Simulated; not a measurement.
# TiO2: F on a O site

Aim: put F on a O site into a supercell of TiO2 (Imma host), relax it, and see where its spin, its levels and any extra charge sit.

Method: DFT PBE, scalar-relativistic, plane waves, PAW.

## (1) The system as given

Symmetry: Imma, No. 74, orthorhombic system. Conventional cell: a = 5.946 Å, b = 6.575 Å, c = 6.575 Å, α = 90.00°, β = 90.00°, γ = 90.00°. Around Ti (site symmetry mm2) lie 6 O at 1.94 to 2.00 Å. Ti (site symmetry 2/m) has 6 O at 1.96 to 2.00 Å in its first shell of neighbours. O (site symmetry m) has 3 Ti at 1.94 to 2.00 Å in its first shell of neighbours. O (site symmetry m) is surrounded by 3 Ti at 1.96 to 2.00 Å.

Coordinates:

```cif
data_structure
_symmetry_space_group_name_H-M 'Imma'
_symmetry_Int_Tables_number 74
_cell_length_a 5.9463
_cell_length_b 6.5747
_cell_length_c 6.5748
_cell_angle_alpha 90.000
_cell_angle_beta 90.000
_cell_angle_gamma 90.000
_cell_volume 257.05
loop_
_atom_site_label
_atom_site_type_symbol
_atom_site_symmetry_multiplicity
_atom_site_Wyckoff_symbol
_atom_site_fract_x
_atom_site_fract_y
_atom_site_fract_z
_atom_site_occupancy
Ti1 Ti 4 e 0.50000 0.75000 0.25476 1
Ti2 Ti 4 c 0.75000 0.25000 0.25000 1
O1 O 8 i 0.74985 0.25000 0.55492 1
O2 O 8 h 0.50000 0.94510 0.75038 1
```

The runs take a perfect supercell of 48 atoms; the defect goes to fractional position (0.055, 1.000, 0.250).

## (2) The perfect supercell

Input file input.yaml:

```yaml
crystal:
  lattice:
    - [0.0, 0.0, 6.574804]
    - [5.94632, -6.574738, 0.0]
    - [5.94632, 6.574738, 0.0]
  atoms:
    - { symbol: Ti, position: [0.754755, 0.625, 0.375] }
    - { symbol: Ti, position: [0.254755, 0.625, 0.875] }
    - { symbol: Ti, position: [0.254755, 0.125, 0.375] }
    - { symbol: Ti, position: [0.754755, 0.125, 0.875] }
    - { symbol: Ti, position: [0.245245, 0.875, 0.125] }
    - { symbol: Ti, position: [0.745245, 0.875, 0.625] }
    - { symbol: Ti, position: [0.745245, 0.375, 0.125] }
    - { symbol: Ti, position: [0.245245, 0.375, 0.625] }
    - { symbol: Ti, position: [0.75, 0.0, 0.25] }
    - { symbol: Ti, position: [0.25, 0.0, 0.75] }
    - { symbol: Ti, position: [0.25, 0.5, 0.25] }
    - { symbol: Ti, position: [0.75, 0.5, 0.75] }
    - { symbol: Ti, position: [0.25, 0.25, 0.0] }
    - { symbol: Ti, position: [0.75, 0.25, 0.5] }
    - { symbol: Ti, position: [0.75, 0.75, 0.0] }
    - { symbol: Ti, position: [0.25, 0.75, 0.5] }
    - { symbol: O, position: [0.054918, 0.999926, 0.249926] }
    - { symbol: O, position: [0.554918, 0.999926, 0.749926] }
    - { symbol: O, position: [0.554918, 0.499926, 0.249926] }
    - { symbol: O, position: [0.054918, 0.499926, 0.749926] }
    - { symbol: O, position: [0.750384, 0.02745, 0.47255] }
    - { symbol: O, position: [0.250384, 0.02745, 0.97255] }
    - { symbol: O, position: [0.250384, 0.52745, 0.47255] }
    - { symbol: O, position: [0.750384, 0.52745, 0.97255] }
    - { symbol: O, position: [0.054919, 0.750074, 7.4e-05] }
    - { symbol: O, position: [0.554919, 0.750074, 0.500074] }
    - { symbol: O, position: [0.55492, 0.250074, 7.4e-05] }
    - { symbol: O, position: [0.05492, 0.250074, 0.500074] }
    - { symbol: O, position: [0.750383, 0.22255, 0.27745] }
    - { symbol: O, position: [0.250383, 0.22255, 0.77745] }
    - { symbol: O, position: [0.250382, 0.72255, 0.27745] }
    - { symbol: O, position: [0.750382, 0.72255, 0.77745] }
    - { symbol: O, position: [0.249617, 0.27745, 0.22255] }
    - { symbol: O, position: [0.749617, 0.27745, 0.72255] }
    - { symbol: O, position: [0.749618, 0.77745, 0.22255] }
    - { symbol: O, position: [0.249618, 0.77745, 0.72255] }
    - { symbol: O, position: [0.249616, 0.47255, 0.02745] }
    - { symbol: O, position: [0.749616, 0.47255, 0.52745] }
    - { symbol: O, position: [0.749616, 0.97255, 0.02745] }
    - { symbol: O, position: [0.249616, 0.97255, 0.52745] }
    - { symbol: O, position: [0.94508, 0.749926, 0.499926] }
    - { symbol: O, position: [0.44508, 0.749926, 0.999926] }
    - { symbol: O, position: [0.445081, 0.249926, 0.499926] }
    - { symbol: O, position: [0.945081, 0.249926, 0.999926] }
    - { symbol: O, position: [0.945081, 0.500074, 0.250074] }
    - { symbol: O, position: [0.445081, 0.500074, 0.750074] }
    - { symbol: O, position: [0.445082, 7.5e-05, 0.250074] }
    - { symbol: O, position: [0.945082, 7.5e-05, 0.750074] }
basis:
  ecutwfc: 420
  fft_grid_basis: typed
kpoints:
  mp_grid: { grid: [2, 2, 2] }
hamiltonian:
  xc: pbe
  pseudopotentials: { kind: paw }
scf:
  occupations: { method: gaussian, width: 0.05 }
output:
  forces: true
  stress: false
  eigenvalues: true
  bader: false
  write_density: true
  volumetric_format: npy
```

Started as:

```console
> dft run input.yaml --threads 4 --pin off --max-ram 10240MiB --backend cpu --events-out ev --progress --plain --runs-dir out
```

What it wrote, shortened:

```text
Warning: the atoms were moved onto the symmetric positions of the space group found under crystal.symmetry.tolerance 1.0e-5 (fractional; no operation is sought that the atoms, as they stand in a round, miss by more than twice it, and no atom is moved by as much as it), and the run uses [...]
Warning: RAYON_NUM_THREADS=4 ignored (pool sized by the plan → 4); use --threads N
[...]
Pseudopotentials: kind: paw
Pseudopotential: Ti, paw, valence charge 12, recommended cutoff 420 eV (normal), Ti.paw
Pseudopotential: O, paw, valence charge 6, recommended cutoff 420 eV (normal), O.paw
Functional definition: PBE
[...]
Crystal: 48 atoms, lattice volume = 514.090 Å³
Basis set: ecut = 420 eV, 10071 PW (Γ), exchange–correlation on 90×120×120 points (8 copies of the dense FFT grid, shifted against one another)
[...]
SCF iter   1: F=—  HF=-58218.279504 eV  |F-HF|=—  |Δ(HF+E_count)|=         —  Δρ=2.01e-3  dr2=1.02e-2  ethr=1.77e-3  ⟨swp⟩=4.5  Hψ=5389  notcnv=0  defer=1
[...]
SCF iter   8: F=-58218.292421 eV  HF=-58218.292421 eV  |F-HF|=2.54e-8  |Δ(HF+E_count)|=   5.67e-7  Δρ=4.16e-6  dr2=8.90e-8  ethr=2.60e-11  ⟨swp⟩=6.5  Hψ=5471  notcnv=0
[...]
SCF converged after 8 iterations
Free energy (F): -58218.292421 eV
[...]
E sigma→0 (E₀):  -58218.292421 eV
Fermi energy:    9.609309 eV
[...]
--- Forces (eV/Å), atoms counted from 1 ---
  atom   1  Ti     0.00000000     0.00000000    -0.00134509
  atom   2  Ti    -0.00000000     0.00000000    -0.00134509
  atom   3  Ti     0.00000000    -0.00000000    -0.00134509
  atom   4  Ti     0.00000000     0.00000000    -0.00134509
  atom   5  Ti     0.00000000    -0.00000000     0.00134509
  atom   6  Ti     0.00000000     0.00000000     0.00134509
  atom   7  Ti     0.00000000     0.00000000     0.00134509
  atom   8  Ti     0.00000000    -0.00000000     0.00134509
[...]
--- Band table (eV; the first three rows and the last of 6) ---
[...]
```

Run time: 27 s. Hardware: 4 threads of Arm Neoverse N1, shared host; peak memory 2.7 GiB.

## (3) Relaxing the defect cell

Atoms within 3.2 Å of the site are nudged at random by about 0.03 Å, and the nearest get small starting moments, so that symmetry and spin can break.

Input file input.yaml:

```yaml
crystal:
  lattice:
    - [0.0, 0.0, 6.574804]
    - [5.94632, -6.574738, 0.0]
    - [5.94632, 6.574738, 0.0]
  atoms:
    - { symbol: Ti, position: [0.754755, 0.625, 0.375] }
    - { symbol: Ti, position: [0.254755, 0.625, 0.875] }
    - { symbol: Ti, position: [0.2528016088, 0.121574617, 0.378493935], spin: 0.5 }
    - { symbol: Ti, position: [0.754755, 0.125, 0.875] }
    - { symbol: Ti, position: [0.2389626485, 0.874887751, 0.1210556734], spin: 0.5 }
    - { symbol: Ti, position: [0.745245, 0.875, 0.625] }
    - { symbol: Ti, position: [0.745245, 0.375, 0.125] }
    - { symbol: Ti, position: [0.245245, 0.375, 0.625] }
    - { symbol: Ti, position: [0.748754231, 0.0005918119, 0.250424036], spin: 0.5 }
    - { symbol: Ti, position: [0.25, 0.0, 0.75] }
    - { symbol: Ti, position: [0.25, 0.5, 0.25] }
    - { symbol: Ti, position: [0.75, 0.5, 0.75] }
    - { symbol: Ti, position: [0.25, 0.25, 0.0] }
    - { symbol: Ti, position: [0.75, 0.25, 0.5] }
    - { symbol: Ti, position: [0.75, 0.75, 0.0] }
    - { symbol: Ti, position: [0.25, 0.75, 0.5] }
    - { symbol: F, position: [0.0553318901, 1.0027055988, 0.2506873268], spin: 0.5 }
    - { symbol: O, position: [0.554918, 0.999926, 0.749926] }
    - { symbol: O, position: [0.554918, 0.499926, 0.249926] }
    - { symbol: O, position: [0.054918, 0.499926, 0.749926] }
    - { symbol: O, position: [0.7503961695, 0.0314127937, 0.4697295262] }
    - { symbol: O, position: [0.2439852755, 0.0251241048, 0.9716637822] }
    - { symbol: O, position: [0.250384, 0.52745, 0.47255] }
    - { symbol: O, position: [0.750384, 0.52745, 0.97255] }
    - { symbol: O, position: [0.0459555985, 0.7519076449, -0.0060640613] }
    - { symbol: O, position: [0.554919, 0.750074, 0.500074] }
    - { symbol: O, position: [0.55492, 0.250074, 7.4e-05] }
    - { symbol: O, position: [0.0617637797, 0.2493347978, 0.501669542] }
    - { symbol: O, position: [0.7527775285, 0.2217237211, 0.2707864586] }
    - { symbol: O, position: [0.250383, 0.22255, 0.77745] }
    - { symbol: O, position: [0.2513727108, 0.7248974536, 0.2794897527] }
    - { symbol: O, position: [0.750382, 0.72255, 0.77745] }
    - { symbol: O, position: [0.2518394937, 0.2786891653, 0.2286454958] }
    - { symbol: O, position: [0.749617, 0.27745, 0.72255] }
    - { symbol: O, position: [0.7411201602, 0.7764767527, 0.2213118854] }
    - { symbol: O, position: [0.249618, 0.77745, 0.72255] }
    - { symbol: O, position: [0.249616, 0.47255, 0.02745] }
    - { symbol: O, position: [0.749616, 0.47255, 0.52745] }
    - { symbol: O, position: [0.7439479607, 0.9737677691, 0.0344756575] }
    - { symbol: O, position: [0.2489586028, 0.9719674827, 0.5279324025] }
    - { symbol: O, position: [0.94508, 0.749926, 0.499926] }
    - { symbol: O, position: [0.44508, 0.749926, 0.999926] }
    - { symbol: O, position: [0.445081, 0.249926, 0.499926] }
    - { symbol: O, position: [0.945081, 0.249926, 0.999926] }
    - { symbol: O, position: [0.945081, 0.500074, 0.250074] }
    - { symbol: O, position: [0.445081, 0.500074, 0.750074] }
    - { symbol: O, position: [0.4467996427, 0.0055401343, 0.2506151677] }
    - { symbol: O, position: [0.945082, 7.5e-05, 0.750074] }
magnetization:
  spin_polarized: true
basis:
  ecutwfc: 420
  fft_grid_basis: typed
kpoints:
  mp_grid: { grid: [2, 2, 2] }
hamiltonian:
  xc: pbe
  pseudopotentials: { kind: paw }
scf:
  occupations: { method: gaussian, width: 0.05 }
output:
  forces: true
  stress: false
  eigenvalues: false
  bader: false
  write_density: false
  volumetric_format: npy
  populations: true
relax:
  adjacent_minimum: "off"
  max_steps: 30
  f_tol: 0.05
```

Started as:

```console
> dft run input.yaml --threads 4 --pin off --max-ram 10240MiB --backend cpu --events-out ev --progress --plain --runs-dir out
```

What it wrote:

```text
settings of this run that can trade accuracy for cost: output.eigenvalues: false. Do not mix this run's numbers with those of runs without the same settings; the input reference describes each key
Warning: RAYON_NUM_THREADS=4 ignored (pool sized by the plan → 4); use --threads N
Engine: dft, aarch64-unknown-linux-gnu
Pseudopotentials: kind: paw
Pseudopotential: Ti, paw, valence charge 12, recommended cutoff 420 eV (normal), Ti.paw
Pseudopotential: F, paw, valence charge 7, recommended cutoff 420 eV (normal), F.paw
Pseudopotential: O, paw, valence charge 6, recommended cutoff 420 eV (normal), O.paw
Functional definition: PBE
  parameter kappa = 0.804
  parameter beta = 0.06672455060314922
  exchange = pbe_x(kappa = kappa, mu = beta*pi^2/3)
  correlation = pbe_c(beta = beta)
Crystal: 48 atoms, lattice volume = 514.090 Å³
Basis set: ecut = 420 eV, 10071 PW (Γ), exchange–correlation on 90×120×120 points (8 copies of the dense FFT grid, shifted against one another)
Bands: 242, of which v1, the nominal top of the filled ones, is band 193 counted from 1 (192 counted from 0)
Symmetry: 1 space group operations
Space group: P1 (ITA 1), of the structure as read, at distance tolerance 8.0e-5 Å
Magnetic group: BNS 1.1 (UNI 1), of the structure as read, at distance tolerance 8.0e-5 Å
k-points: 8
Non-local potential: Ti, projectors of the file, l = 0: 3, l = 1: 2, l = 2: 3, l = 3: 1
Non-local potential: F, projectors of the file, l = 0: 2, l = 1: 2, l = 2: 1
Non-local potential: O, projectors of the file, l = 0: 2, l = 1: 2, l = 2: 1
PAW form: soft (Blöchl's): semilocal exchange-correlation on the pseudo side does not see the compensation charge
PAW one-centre angular grid: Ti, 590 points (default); XC on 64 Gauss nodes
PAW one-centre angular grid: F, 110 points (default); XC on 64 Gauss nodes
PAW one-centre angular grid: O, 110 points (default); XC on 64 Gauss nodes
Initial density: superposition of atomic densities (chi_scale 0.1, normalization cell, long waves kept (reshape's long-wave potential 0.28 eV rms))
Starting moments: Σ|m| = 2 μB on 4 of 48 sites
Initial wavefunctions: pseudopotential atomic-orbital guess
Functional: x = pbe(κ = 0.804, μ = 0.2195149727645171), c = pbe(β = 0.06672455060314922)
SCF iter   1: F=—  HF=-58467.544571 eV  |F-HF|=—  |Δ(HF+E_count)|=         —  Δρ=5.06e-2 (↑5.06e-2 ↓4.21e-2)  dr2=5.61e1  dr2_m=4.80e-1  M=0.240 μB ∫|m|=0.677 μB  β_m=0.30  ethr=3.10e-3  ⟨swp⟩=5.2  Hψ=14043  notcnv=0  defer=28
Mixer restart at iter 1: flushing history
preconditioner: auto → Kerker (q_TF=auto, 2.600 Å⁻¹)  [metal: Δε(μ)=0.007 eV  Ē_g=9.591 eV  σ=0.050 eV  W_gap=0.08  n_scr=156 (ndim 8)  ℏωp=26.3 eV  f_vac=0.000  D(μ)=19.34/eV (n_scr^D=156)]
spin=Collinear: Kerker preconditioning applied to the charge; magnetization (m = ρ↑ − ρ↓) channel mixes plain (no charge-response kernel on spin).
SCF iter   2: F=—  HF=-58461.628649 eV  |F-HF|=—  |Δ(HF+E_count)|=    5.92e0  Δρ=2.69e-2 (↑2.69e-2 ↓2.17e-2)  dr2=2.16e1  dr2_m=2.75e-1  M=0.278 μB ∫|m|=0.664 μB  β_m=0.43  ethr=3.10e-3  ⟨swp⟩=2.2  Hψ=6725  notcnv=0  defer=590
SCF iter   3: F=—  HF=-58459.029007 eV  |F-HF|=—  |Δ(HF+E_count)|=    2.60e0  Δρ=1.33e-2 (↑1.33e-2 ↓1.32e-2)  dr2=7.93e0  dr2_m=5.73e-2  M=0.489 μB ∫|m|=0.744 μB  β_m=0.60  ethr=3.10e-3  ⟨swp⟩=2.0  Hψ=6482  notcnv=0  defer=574
SCF iter   4: F=—  HF=-58458.814190 eV  |F-HF|=—  |Δ(HF+E_count)|=   2.15e-1  Δρ=8.56e-3 (↑8.56e-3 ↓7.84e-3)  dr2=2.62e0  dr2_m=7.03e-3  M=0.333 μB ∫|m|=0.523 μB  β_m=0.57  ethr=2.06e-3  ⟨swp⟩=2.9  Hψ=6365  notcnv=0  defer=580
SCF iter   5: F=—  HF=-58458.567563 eV  |F-HF|=—  |Δ(HF+E_count)|=   2.47e-1  Δρ=4.53e-3 (↑4.53e-3 ↓4.40e-3)  dr2=7.64e-1  dr2_m=5.12e-3  M=0.273 μB ∫|m|=0.433 μB  β_m=0.66  ethr=6.80e-4  ⟨swp⟩=2.1  Hψ=4597  notcnv=0  defer=647
SCF iter   6: F=—  HF=-58458.550577 eV  |F-HF|=—  |Δ(HF+E_count)|=   1.70e-2  Δρ=3.22e-3 (↑3.22e-3 ↓2.85e-3)  dr2=3.60e-1  dr2_m=8.04e-4  M=0.238 μB ∫|m|=0.341 μB  β_m=0.63  ethr=1.98e-4  ⟨swp⟩=2.5  Hψ=7092  notcnv=0  defer=647
[... 121 lines left out ...]
    - { symbol: O, position: [0.5533111817055603, 0.5022746457635169, 0.2522560469314471] }
    - { symbol: O, position: [0.05166218421784482, 0.5022006009758989, 0.751750243795065] }
    - { symbol: O, position: [0.749832409006973, 0.028272342562313035, 0.47238617834323404] }
    - { symbol: O, position: [0.2488534330529804, 0.028450006046763066, 0.9762901800060612] }
    - { symbol: O, position: [0.2497266563751977, 0.5296438572719875, 0.4750244133082102] }
    - { symbol: O, position: [0.750529322696622, 0.5300523837937418, 0.9749493218467243] }
    - { symbol: O, position: [0.05515645455480172, 0.7531440686423916, 0.0030123340073416327] }
    - { symbol: O, position: [0.5534211035340949, 0.7524950578203835, 0.5028014688360112] }
    - { symbol: O, position: [0.5527944517988593, 0.25300550702063207, 0.0021298153946458787] }
    - { symbol: O, position: [0.05574641752600673, 0.2510488307037586, 0.5009611276325104] }
    - { symbol: O, position: [0.749464654019962, 0.222667086282041, 0.2782389857521733] }
    - { symbol: O, position: [0.24899800411830791, 0.22528472922367226, 0.7795486319253387] }
    - { symbol: O, position: [0.24897986954406306, 0.7265246243927104, 0.2782600749202242] }
    - { symbol: O, position: [0.7506462191065852, 0.7250375242083168, 0.7799550680361461] }
    - { symbol: O, position: [0.2484028484351831, 0.27799227848432567, 0.22570488167070374] }
    - { symbol: O, position: [0.7504002600153453, 0.2788773557057602, 0.7233457164323935] }
    - { symbol: O, position: [0.748758958196378, 0.7805688458907056, 0.22517882595421668] }
    - { symbol: O, position: [0.24916723532924476, 0.7796423267075575, 0.7249975412000645] }
    - { symbol: O, position: [0.2484734588878883, 0.47505548930909114, 0.02928800665685924] }
    - { symbol: O, position: [0.7501300521750117, 0.47341412549692097, 0.5286704175488158] }
    - { symbol: O, position: [0.7487113727266831, 0.9753182346551978, 0.030337593465882662] }
    - { symbol: O, position: [0.24882265458135222, 0.9756819993912852, 0.527630594853754] }
    - { symbol: O, position: [0.945092373128898, 0.7520494780166026, 0.5024952162416744] }
    - { symbol: O, position: [0.4475830374671452, 0.7518565459977766, 1.0016794526030492] }
    - { symbol: O, position: [0.447987132186065, 0.2520250962552282, 0.5020676870792324] }
    - { symbol: O, position: [0.9445272433971286, 0.2525934455361644, 1.0021658545652203] }
    - { symbol: O, position: [0.9454062837939204, 0.5027769152086401, 0.2527197376701493] }
    - { symbol: O, position: [0.44672120158057693, 0.5023728544507184, 0.7521888023189098] }
    - { symbol: O, position: [0.43780878151674285, 0.0017164494652976425, 0.25173981950722046] }
    - { symbol: O, position: [0.9453411477276332, 0.0026130961987564927, 0.7521899022662796] }
--- Löwdin populations: 48 sites ---
  site symbol       q [e]    m [muB]
     0     Ti     10.6358     0.0089
     1     Ti     10.6645     0.2001
     2     Ti     10.6408     0.0873
     3     Ti     10.6356     0.0089
     4     Ti     10.6407     0.0646
     5     Ti     10.6361     0.0090
     6     Ti     10.6364     0.0089
     7     Ti     10.6676     0.2314
     8     Ti     10.6307     0.0224
     9     Ti     10.6369     0.0272
    10     Ti     10.6371     0.0270
    11     Ti     10.6344     0.0636
    12     Ti     10.6396     0.0264
    13     Ti     10.6359     0.0502
    14     Ti     10.6373     0.0394
    15     Ti     10.6395     0.0270
    16      F      7.5034    -0.0002
    17      O      6.6465    -0.0013
    18      O      6.6473    -0.0012
    19      O      6.6241    -0.0125
    20      O      6.6609    -0.0020
    21      O      6.6502    -0.0029
    22      O      6.6517    -0.0055
    23      O      6.6516    -0.0027
    24      O      6.6286    -0.0066
    25      O      6.6471    -0.0012
    26      O      6.6448    -0.0011
    27      O      6.6283    -0.0085
    28      O      6.6611    -0.0021
    29      O      6.6515    -0.0053
    30      O      6.6501    -0.0029
    31      O      6.6517    -0.0027
    32      O      6.6514    -0.0034
    33      O      6.6513    -0.0032
    34      O      6.6624    -0.0017
    35      O      6.6500    -0.0048
    36      O      6.6502    -0.0048
    37      O      6.6513    -0.0032
    38      O      6.6625    -0.0017
    39      O      6.6518    -0.0034
    40      O      6.6423    -0.0012
    41      O      6.6089    -0.0057
    42      O      6.6091    -0.0073
    43      O      6.6442    -0.0012
    44      O      6.6453    -0.0012
    45      O      6.6234    -0.0125
    46      O      6.6459    -0.0029
    47      O      6.6462    -0.0012
  spilling = 0.003263 (of n_electrons = 385.000000)
settings of this run that can trade accuracy for cost: output.eigenvalues: false. Do not mix this run's numbers with those of runs without the same settings; the input reference describes each key
```

It took 53 min on 4 threads of Arm Neoverse N1, shared host; peak memory 3.5 GiB.

```csv
step,energy from step 1 (eV),largest force component (eV/Å)
1,0.000,3.145
2,-0.727,1.578
3,-1.087,0.315
4,-1.081,0.307
5,-1.098,0.153
6,-1.103,0.028
7,-1.104,0.022
8,-1.104,0.019
9,-1.104,0.021
10,-1.105,0.041
11,-1.105,0.060
12,-1.106,0.060
13,-1.107,0.067
14,-1.117,0.045
15,-1.117,0.045
16,-1.116,0.093
17,-1.118,0.044
18,-1.118,0.055
19,-1.119,0.035
20,-1.119,0.035
21,-1.120,0.032
22,-1.122,0.066
23,-1.123,0.059
24,-1.124,0.059
25,-1.126,0.032
26,-1.126,0.032
```

(Part 1 of 4 ends here.)
